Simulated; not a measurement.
# Sr2NCl: stress in a strained cell

Sr2NCl is deformed so: equal xx and yy strain of +2 %. What stress and forces result, by LAPW, PAW and all-electron datasets made for the crystal?

Method: DFT PBEsol, scalar-relativistic.

### 1 Starting point

It takes space group R-3m (No. 166, trigonal). The conventional cell has a = 3.889 Å, b = 3.889 Å, c = 20.898 Å, α = 90.00°, β = 90.00°, γ = 120.00°. Around Sr (site symmetry 3m) lie 3 N at 2.61 Å and 3 Cl at 3.10 Å. Around N (site symmetry -3m) lie 6 Sr at 2.61 Å. Around Cl (site symmetry -3m) lie 6 Sr at 3.10 Å.

As a file:

```cif
data_structure
_symmetry_space_group_name_H-M 'R-3m:H'
_symmetry_Int_Tables_number 166
_cell_length_a 3.8886
_cell_length_b 3.8886
_cell_length_c 20.8977
_cell_angle_alpha 90.000
_cell_angle_beta 90.000
_cell_angle_gamma 120.000
_cell_volume 273.66
loop_
_atom_site_label
_atom_site_type_symbol
_atom_site_symmetry_multiplicity
_atom_site_Wyckoff_symbol
_atom_site_fract_x
_atom_site_fract_y
_atom_site_fract_z
_atom_site_occupancy
Sr1 Sr 6 c 0.00000 0.00000 0.23080 1
N1 N 3 b 0.33333 0.66667 0.16667 1
Cl1 Cl 3 a 0.00000 0.00000 0.00000 1
```

The file gives the conventional cell by its symmetry; the runs use the cell typed in the input.

Atoms are numbered in the order of the input: Sr1, Sr2, N3, Cl4.

### 2 The deformed structure

Space group R-3m before, R-3m after.

### 3 All-electron LAPW

input.yaml

```yaml
crystal:
  lattice:
    - [1.98318459, 1.1449921568, 6.9659]
    - [-1.98318459, 1.1449921568, 6.9659]
    - [0.0, -2.2899843137, 6.9659]
  atoms:
    - { symbol: Sr, position: [0.2308, 0.2308, 0.2308] }
    - { symbol: Sr, position: [0.7692, 0.7692, 0.7692] }
    - { symbol: "N", position: [0.5, 0.5, 0.5] }
    - { symbol: Cl, position: [0.0, 0.0, 0.0] }
kpoints:
  mp_grid: { grid: [9, 9, 9] }
  band_path:
    path:
      - [0.0, 0.0, 0.0]
      - [0.5, 0.5, 0.5]
      - [0.815321443, 0.184678557, 0.5]
      - [0.5, -0.184678557, 0.184678557]
      - [0.5, 0.0, 0.0]
      - [0.0, 0.0, 0.0]
      - [0.3423392785, -0.3423392785, 0.0]
      - [0.6576607215, 0.0, 0.3423392785]
      - [0.5, 0.0, 0.5]
    npoints: 5
scf:
  occupations: { method: fermi_dirac, width: 0.02 }
hamiltonian:
  xc: pbesol
  pseudopotentials: { kind: all_electron, lapw: { basis_error: 0.001 } }
output:
  forces: true
  stress: true
  eigenvalues: true
```

Command:

```
> dft run input.yaml --threads 1 --pin off --max-ram 4096MiB --backend cpu --events-out ev --progress --plain --runs-dir out
```

The log of the run, cut to the lines that bear on the results:

```text
LAPW: plane waves up to 7.172 Å⁻¹, error target 1.0e-3 eV per atom; small_component_spin mean_spin; N in spheres of 1.259 Å, 5 of its electrons in bands, Dirac shells []; Cl in spheres of 1.395 Å, 15 of its electrons in bands, Dirac shells []; Sr in spheres of 1.395 Å, 28 of its electrons [...]
Pseudopotentials: kind: all_electron
Pseudopotential: Sr, LAPW, valence charge 28, Koelling and Harmon's equation, gaussian nucleus
Pseudopotential: N, LAPW, valence charge 5, Koelling and Harmon's equation, gaussian nucleus
Pseudopotential: Cl, LAPW, valence charge 15, Koelling and Harmon's equation, gaussian nucleus
Functional definition: PBEsol
[...]
Crystal: 4 atoms, lattice volume = 94.906 Å³
Basis set: ecut = 195.98606381194713 eV, 609 PW (Γ), FFT grids on a1−a3, a2−a3, a3, exchange–correlation at level 2
Bands: 46, of which v1, the nominal top of the filled ones, is band 38 counted from 1 (37 counted from 0)
Symmetry: 12 space group operations
Space group: R-3m (ITA 166), of the structure as read, at distance tolerance 4.6e-5 Å
k-points: 85 of 729
[...]
SCF iter   1: F=—  HF=-186968.732334 eV  |F-HF|=—  |Δ(HF+E_count)|=         —  Δρ=6.31e-2  dr2=1.06e1  ethr=1.39e-2  ⟨swp⟩=2.0  Hψ=23568  notcnv=0
[...]
the basis was enlarged: its passes take 514.9 KiB over the memory plan, 1 of 1 planned eigensolver slots
[...]
SCF iter  10: F=-186964.125551 eV  HF=-186964.125551 eV  |F-HF|=2.31e-8  |Δ(HF+E_count)|=   8.40e-8  Δρ=6.44e-6  dr2=7.32e-8  ethr=1.52e-9  ⟨swp⟩=2.9  Hψ=11469  notcnv=0
[...]
NSCF: frozen V_eff on 41 k-points
SCF converged after 10 iterations
Free energy (F): -186964.125551 eV
[...]
E sigma→0 (E₀):  -186964.125551 eV
Fermi energy:    9.255604 eV
[...]
--- Forces (eV/Å), atoms counted from 1 ---
  atom   1  Sr    -0.00000000     0.00000000    -0.19424263
  atom   2  Sr     0.00000000    -0.00000000     0.19424263
  atom   3  N     -0.00000000    -0.00000000    -0.00000000
  atom   4  Cl     0.00000000    -0.00000000     0.00000000
[...]
--- Stress (GPa, compression-positive) ---
       -3.762207       0.000000      -0.000000
        0.000000      -3.762207      -0.000000
       -0.000000      -0.000000      -1.827339
  P = ⅓ Tr σ = -3.1173 GPa (-31.173 kbar)
--- Band table (eV; the first three rows and the last of 85) ---
[...]
```

It took 67 s on 1 thread of Arm Neoverse V2, shared host; peak memory 0.66 GiB.

In short: pressure -3.12 GPa; gap 1.78 eV, indirect from F to Γ; largest force 0.194 eV/Å.

### 4 Frozen-core PAW

input.yaml

```yaml
crystal:
  lattice:
    - [1.98318459, 1.1449921568, 6.9659]
    - [-1.98318459, 1.1449921568, 6.9659]
    - [0.0, -2.2899843137, 6.9659]
  atoms:
    - { symbol: Sr, position: [0.2308, 0.2308, 0.2308] }
    - { symbol: Sr, position: [0.7692, 0.7692, 0.7692] }
    - { symbol: "N", position: [0.5, 0.5, 0.5] }
    - { symbol: Cl, position: [0.0, 0.0, 0.0] }
kpoints:
  mp_grid: { grid: [9, 9, 9] }
scf:
  occupations: { method: fermi_dirac, width: 0.02 }
hamiltonian:
  xc: pbesol
  pseudopotentials: { kind: paw }
output:
  forces: true
  stress: true
  eigenvalues: true
  efg: { contact_densities: true }
  write_density: true
  write_potential: true
  elf: true
  volumetric_format: npy
```

Command:

```
> dft run input.yaml --threads 1 --pin off --max-ram 4096MiB --backend cpu --events-out ev --progress --plain --runs-dir out
```

The log of the run:

```text
basis.fft_grid_basis auto: the FFT boxes are laid along the combinations [[1, -1, 0], [0, 1, 0], [0, -1, 1]] of the cell's own vectors, 3.966, 7.333 and 3.966 Å long. The dense box has 27×50×27 points. Along the cell's own vectors, as sized, it would have 50×50×50, 3.43 times as many. Of the 12 symmetry operations that the crystal satisfies within crystal.symmetry.tolerance (time reversal apart; of a slab, those that keep its plane) the dense box along the cell's own vectors carries 12, and the one as laid loses 8 of those. basis.fft_grid_basis: typed keeps the cell's own vectors: state it where this run's energies or levels are differenced outside the engine with another run's, or held beside a run that keeps those vectors. Those combinations have planes normal to reciprocal vector 3, as the cell's own vectors have. Each planar average written beside output.write_density, output.write_potential has a row for each plane of the box: 27. The volumetric files lie along those combinations, not along the cell's own vectors: a cube or XSF file states them, and fields.json those of NumPy files.
Sr: output.efg is read without spin–orbit coupling, which moves field gradients at and beside such atoms by some per cent and up to a factor of two; PAW files take it under magnetization.noncollinear and magnetization.spin_orbit
Engine: dft
Pseudopotentials: kind: paw
Pseudopotential: Sr, paw, valence charge 10, recommended cutoff 420 eV (normal)
Pseudopotential: N, paw, valence charge 5, recommended cutoff 420 eV (normal)
Pseudopotential: Cl, paw, valence charge 7, recommended cutoff 420 eV (normal)
Functional definition: PBEsol
  exchange = pbesol_x
  correlation = pbesol_c
Crystal: 4 atoms, lattice volume = 94.906 Å³
Basis set: ecut = 420 eV, 1883 PW (Γ), FFT grids on a1−a2, a2, −a2+a3, exchange–correlation on 54×100×54 points (8 copies of the dense FFT grid, shifted against one another)
Bands: 20, of which v1, the nominal top of the filled ones, is band 16 counted from 1 (15 counted from 0)
Symmetry: 12 space group operations
Space group: R-3m (ITA 166), of the structure as read, at distance tolerance 4.6e-5 Å
k-points: 85 of 729
Non-local potential: Sr, projectors of the file, l = 0: 3, l = 1: 2, l = 2: 2
Non-local potential: N, projectors of the file, l = 0: 2, l = 1: 2, l = 2: 1
Non-local potential: Cl, projectors of the file, l = 0: 2, l = 1: 2, l = 2: 2
PAW form: soft (Blöchl's): semilocal exchange-correlation on the pseudo side does not see the compensation charge
PAW frozen core: Sr, regenerated for the run's functional, and the local potential with it (the file was generated under x = pbe(κ = 0.804, μ = 0.2195149727645171), c = pbe(β = 0.06672455060314922))
PAW frozen core: N, regenerated for the run's functional, and the local potential with it (the file was generated under x = pbe(κ = 0.804, μ = 0.2195149727645171), c = pbe(β = 0.06672455060314922))
PAW frozen core: Cl, regenerated for the run's functional, and the local potential with it (the file was generated under x = pbe(κ = 0.804, μ = 0.2195149727645171), c = pbe(β = 0.06672455060314922))
PAW one-centre angular grid: Sr, 110 points (default); XC on 64 Gauss nodes
PAW one-centre angular grid: N, 110 points (default); XC on 64 Gauss nodes
PAW one-centre angular grid: Cl, 110 points (default); XC on 64 Gauss nodes
Initial density: superposition of atomic densities (neutral atoms: chi_scale 0, normalization atom), corrected by the library's trained network
Initial wavefunctions: pseudopotential atomic-orbital guess
Functional: x = pbesol(κ = 0.804, μ = 0.12345679012345678), c = pbesol(β = 0.046)
SCF iter   1: F=—  HF=-8429.656400 eV  |F-HF|=—  |Δ(HF+E_count)|=         —  Δρ=8.92e-3  dr2=1.07e-1  ethr=1.77e-3  ⟨swp⟩=10.3  Hψ=11268  notcnv=0
preconditioner: auto → Resta (q_TF=auto, 2.276 Å⁻¹)  ε∞=3.2  [insulator: Δε(μ)=1.657 eV  Ē_g=13.659 eV  σ=0.020 eV  W_gap=1.00  n_scr=22 (ndim 8)  ℏωp=20.2 eV  f_vac=0.005  D(μ)=0.00/eV (n_scr^D=0)  ε∞_Penn≈3.2]
SCF iter   2: F=—  HF=-8429.644110 eV  |F-HF|=—  |Δ(HF+E_count)|=   1.23e-2  Δρ=5.38e-3  dr2=3.24e-2  ethr=3.35e-4  ⟨swp⟩=2.8  Hψ=3448  notcnv=0
SCF iter   3: F=—  HF=-8429.638511 eV  |F-HF|=—  |Δ(HF+E_count)|=   5.60e-3  Δρ=1.01e-3  dr2=1.20e-3  ethr=1.01e-4  ⟨swp⟩=2.7  Hψ=2697  notcnv=0
SCF iter   4: F=—  HF=-8429.638489 eV  |F-HF|=—  |Δ(HF+E_count)|=   2.17e-5  Δρ=3.21e-4  dr2=9.63e-5  ethr=3.75e-6  ⟨swp⟩=2.5  Hψ=2525  notcnv=0
SCF iter   5: F=—  HF=-8429.638543 eV  |F-HF|=—  |Δ(HF+E_count)|=   5.37e-5  Δρ=5.90e-5  dr2=3.81e-6  ethr=3.01e-7  ⟨swp⟩=2.5  Hψ=2561  notcnv=0
SCF iter   6: F=—  HF=-8429.638547 eV  |F-HF|=—  |Δ(HF+E_count)|=   3.93e-6  Δρ=1.68e-5  dr2=2.76e-7  ethr=1.19e-8  ⟨swp⟩=2.0  Hψ=2201  notcnv=0
SCF iter   7: F=-8429.638547 eV  HF=-8429.638547 eV  |F-HF|=7.18e-9  |Δ(HF+E_count)|=   3.87e-7  Δρ=2.52e-6  dr2=9.73e-9  ethr=3.13e-10  ⟨swp⟩=12.0  Hψ=14459  notcnv=0
SCF 1 converged in 7 iterations: F = -8429.638547 eV  dr2 = 9.73e-9
SCF converged after 7 iterations
Free energy (F): -8429.638547 eV
Harris-Foulkes:  -8429.638547 eV  (|F-HF|=7.18e-9)
Internal energy: -8429.638547 eV  (E = F + TS)
E sigma→0 (E₀):  -8429.638547 eV
Fermi energy:    8.054793 eV
--- Per-component energies (eV) ---
  E_band       = -181.290215
  E_kinetic    = 778.890621
  E_local      = -1705.900723  (includes V_loc(G=0)·N_el)
  E_nonlocal   = 480.954807
  E_hartree    = 442.311707
  E_xc         = -509.518596
  E_vxc        = -521.379244  (∫ρ·V_xc dr)
  E_paw        = -6052.273438  (= ΣΔE_a)
  E_vpaw       = -98.480044  (= ΣTr[D̂ρ^β])
  E_aug_tail   = 0.000175  (compensation charges beyond the density's cutoff)
  E_ewald      = -1864.478326
  E_core_change = 0.375226  (= ΣΔE_core)
  E_smearing   = -0.000000  (= −TS)
  E_closure    = -0.000000  (closes the sum)
  Σ components = -8429.638547   (vs F -8429.638547, Δ=0.00e0)
--- Forces (eV/Å), atoms counted from 1 ---
  atom   1  Sr    -0.00000000     0.00000000    -0.19420319
  atom   2  Sr     0.00000000    -0.00000000     0.19420319
  atom   3  N      0.00000000     0.00000000     0.00000000
  atom   4  Cl     0.00000000    -0.00000000    -0.00000000
  max |Σ_I F_I| component: 5.55e-17 eV/Å
--- Stress (GPa, compression-positive) ---
       -3.763629       0.000000      -0.000000
        0.000000      -3.763629      -0.000000
       -0.000000      -0.000000      -1.830305
  P = ⅓ Tr σ = -3.1192 GPa (-31.192 kbar)
--- PAW observables at the nuclei: V_zz in 10²¹ V/m², potentials from the cell's mean, atoms counted from 1 ---
  atom   1  Sr V_zz =    +3.575516   η = 0.0000   by run symmetry: allowed
            electrostatic potential = -5508.803298 V   contact ρ = 400387.019755 e/Å³
  atom   2  Sr V_zz =    +3.575516   η = 0.0000   by run symmetry: allowed
            electrostatic potential = -5508.803298 V   contact ρ = 400387.019755 e/Å³
  atom   3  N  V_zz =    +0.800855   η = 0.0000   by run symmetry: allowed
            electrostatic potential = -515.694889 V   contact ρ = 1406.459342 e/Å³
  atom   4  Cl V_zz =    +1.364978   η = 0.0000   by run symmetry: allowed
            electrostatic potential = -1775.773348 V   contact ρ = 24016.518951 e/Å³
--- Band table (eV; the first three rows and the last of 85) ---
  k-point 0: bands = ["-26.7623", "-26.6777", "-9.8233", "-8.6783", "-8.6783", "-8.6595", "-8.5832", "-8.5832", "-8.5160", "-3.2446", "2.1908", "3.2499", "3.2499", "6.3069", "6.9606", "6.9606", "8.9012", "10.6329", "11.2825", "11.2825"]
  k-point 1: bands = ["-26.7565", "-26.6765", "-9.7702", "-8.8180", "-8.7672", "-8.6971", "-8.6237", "-8.5857", "-8.3447", "-3.2244", "2.2378", "3.0772", "3.2182", "6.3603", "6.7330", "6.9748", "9.3895", "10.7538", "11.0303", "11.5352"]
  k-point 2: bands = ["-26.7410", "-26.6741", "-9.6285", "-9.0668", "-8.9151", "-8.7403", "-8.6274", "-8.5963", "-8.2450", "-3.1719", "2.3314", "2.6602", "3.1386", "6.4567", "6.5700", "7.0111", "10.2283", "10.2715", "11.4826", "11.8372"]
  k-point 84: bands = ["-26.7545", "-26.6786", "-9.5785", "-9.2696", "-8.7030", "-8.6982", "-8.6242", "-8.5846", "-8.1306", "-3.2498", "2.2962", "3.0713", "3.2292", "5.9810", "6.8291", "6.9070", "10.0299", "10.8445", "11.1228", "11.6455"]
```

Run time: 12 s. Hardware: 1 thread of Arm Neoverse V2, shared host; peak memory 0.45 GiB.

Read from it: pressure -3.12 GPa; gap on the k mesh 1.78 eV (an odd mesh misses the zone boundary); largest force 0.194 eV/Å; Vzz Sr1 3.58 (η = 0.00), N3 0.80 (η = 0.00), Cl4 1.36 (η = 0.00) (10²¹ V/m²).

The fields are shown in the conventional cell of this run's space group, carried over from its grid by interpolation.

Density in a lattice plane of the grid's cell (edges 3.97 and 20.90 Å, at 0.000 of the third edge), which holds Sr and N and Cl.

Ten even steps from ' ' (-0.27 e/Å³) to '@' (3.46 e/Å³):
```
::..      ..
    ......  
    ......  
**::......::
##==..  ..==
      ..    
    ......  
      ..    
............
@@==..  ..==
............
      ..    
    ......  
      ..    
##==..  ..==
**::......::
    ......  
    ......  
::..      ..
  ==..  ..==
```
Columns run along the first of these edges and rows up along the second, over one cell in 6 and 20 even steps from the bottom left corner. Atoms in the plane (fractional): Sr at (1.00, 0.23), Sr at (1.00, 0.77), N at (0.00, 0.50), Cl at (0.00, 0.00).

ELF in the same plane.

Values, 12 rows by 6 columns:
```
0.12 0.04 0.09 0.30 0.09 0.04
0.11 0.07 0.42 0.59 0.42 0.07
0.50 0.86 0.12 0.05 0.12 0.86
0.01 0.11 0.65 0.79 0.65 0.11
0.34 0.09 0.09 0.34 0.09 0.09
0.01 0.82 0.43 0.05 0.43 0.82
0.34 0.09 0.09 0.34 0.09 0.09
0.01 0.11 0.65 0.79 0.65 0.11
0.50 0.86 0.12 0.05 0.12 0.86
0.11 0.07 0.42 0.59 0.42 0.07
0.12 0.04 0.09 0.30 0.09 0.04
0.17 0.85 0.64 0.03 0.64 0.85
```
Columns run along the first of these edges and rows up along the second, over one cell in 6 and 12 even steps from the bottom left corner. Atoms in the plane (fractional): Sr at (1.00, 0.23), Sr at (1.00, 0.77), N at (0.00, 0.50), Cl at (0.00, 0.00).

Both are smooth fields of the valence electrons: close to the nuclei they are not physical.

The highest ELF values outside the cores: 0.87 in the shell around Cl, 0.8 Å from Cl; 0.83 in the shell around N, 0.7 Å from N.

### 5 Datasets made for this crystal

Changes to input.yaml since step 4:

```diff
@@ -16,3 +16,3 @@
   xc: pbesol
-  pseudopotentials: { kind: paw }
+  pseudopotentials: { kind: all_electron, datasets: crystal }
 output:
@@ -22,5 +22 @@
   efg: { contact_densities: true }
-  write_density: true
-  write_potential: true
-  elf: true
-  volumetric_format: npy
```

Command:

```
> dft run input.yaml --threads 1 --pin off --max-ram 4096MiB --backend cpu --events-out ev --progress --plain --runs-dir out
```

The log of the run, cut to the lines that bear on the results:

```text
[...]
Sr: output.efg is read without spin–orbit coupling, which moves field gradients at and beside such atoms by some per cent and up to a factor of two; PAW files take it under magnetization.noncollinear and magnetization.spin_orbit
[...]
Pseudopotentials: kind: all_electron
Pseudopotential: Sr, paw, valence charge 10, recommended cutoff 240 eV (normal), Koelling and Harmon's equation, gaussian nucleus
Pseudopotential: N, paw, valence charge 5, recommended cutoff 240 eV (normal), Koelling and Harmon's equation, gaussian nucleus
Pseudopotential: Cl, paw, valence charge 7, recommended cutoff 240 eV (normal), Koelling and Harmon's equation, gaussian nucleus
Functional definition: PBEsol
[...]
Crystal: 4 atoms, lattice volume = 94.906 Å³
[...]
  P = ⅓ Tr σ = -3.1177 GPa (-31.177 kbar)
--- PAW observables at the nuclei: V_zz in 10²¹ V/m², potentials from the cell's mean, atoms counted from 1 ---
  atom   1  Sr V_zz =    +3.520342   η = 0.0000   by run symmetry: allowed
            electrostatic potential = -5506.900494 V   contact ρ = 400453.297195 e/Å³
  atom   2  Sr V_zz =    +3.520342   η = 0.0000   by run symmetry: allowed
            electrostatic potential = -5506.900494 V   contact ρ = 400453.297195 e/Å³
  atom   3  N  V_zz =    +0.803213   η = 0.0000   by run symmetry: allowed
            electrostatic potential = -514.971887 V   contact ρ = 1406.715603 e/Å³
  atom   4  Cl V_zz =    +1.355085   η = 0.0000   by run symmetry: allowed
            electrostatic potential = -1774.324418 V   contact ρ = 24041.150385 e/Å³
--- Band table (eV; the first three rows and the last of 85) ---
  k-point 0: bands = ["-25.5615", "-25.4768", "-8.6223", "-7.4778", "-7.4778", "-7.4591", "-7.3825", "-7.3825", "-7.3146", "-2.0429", "3.3915", "4.4503", "4.4503", "7.5068", "8.1607", "8.1607", "10.1028", "11.8334"]
[...]
```

Wall time 19 s (1 thread of Arm Neoverse V2, shared host); peak memory 0.69 GiB.

In short: pressure -3.12 GPa; gap on the k mesh 1.78 eV (an odd mesh misses the zone boundary); largest force 0.194 eV/Å; Vzz Sr1 3.52 (η = 0.00), N3 0.80 (η = 0.00), Cl4 1.36 (η = 0.00) (10²¹ V/m²).

### 6 Side by side

Stress (GPa, compression positive):

```csv
method,xx,yy,zz,yz,xz,xy
LAPW,-3.76,-3.76,-1.83,0.00,0.00,0.00
PAW,-3.76,-3.76,-1.83,0.00,0.00,0.00
crystal datasets,-3.76,-3.76,-1.83,0.00,0.00,0.00
```

Forces (eV/Å):

```csv
atom,LAPW x,LAPW y,LAPW z,PAW x,PAW y,PAW z,crystal datasets x,crystal datasets y,crystal datasets z
Sr1,0.000,0.000,-0.194,0.000,0.000,-0.194,0.000,0.000,-0.194
Sr2,0.000,0.000,0.194,0.000,0.000,0.194,0.000,0.000,0.194
N3,0.000,0.000,0.000,0.000,0.000,0.000,0.000,0.000,0.000
Cl4,0.000,0.000,0.000,0.000,0.000,0.000,0.000,0.000,0.000
```

```
          method  pressure (GPa)  gap on the k mesh (eV)  largest force (eV/Å)  Vzz Sr1 (10²¹ V/m²)  Vzz N3 (10²¹ V/m²)  Vzz Cl4 (10²¹ V/m²)  SCF cycles, by the record's count
            LAPW           -3.12                    1.78                 0.194                    –                   –                    –                                 10
             PAW           -3.12                    1.78                 0.194                 3.58                0.80                 1.36                                  7
crystal datasets           -3.12                    1.78                 0.194                 3.52                0.80                 1.36                                 10
```

### 7 Summary of results

```
                                 quantity                                              value
                                 pressure  LAPW -3.12, PAW -3.12, crystal datasets -3.12 GPa
largest shear or deviatoric stress (LAPW)                                           1.29 GPa
```

What this shows: The largest part of the stress beyond the pressure is 1.29 GPa in size, in the zz component; the atoms are carried along and not relaxed. No run of the undeformed cell stands beside it, so pressure and stress hold what the given cell had before the change, as far as its symmetry allows. PAW: stress within 0.01 GPa of LAPW, forces within 1 meV/Å. Crystal datasets: stress within 0.01 GPa of LAPW, forces within 1 meV/Å.
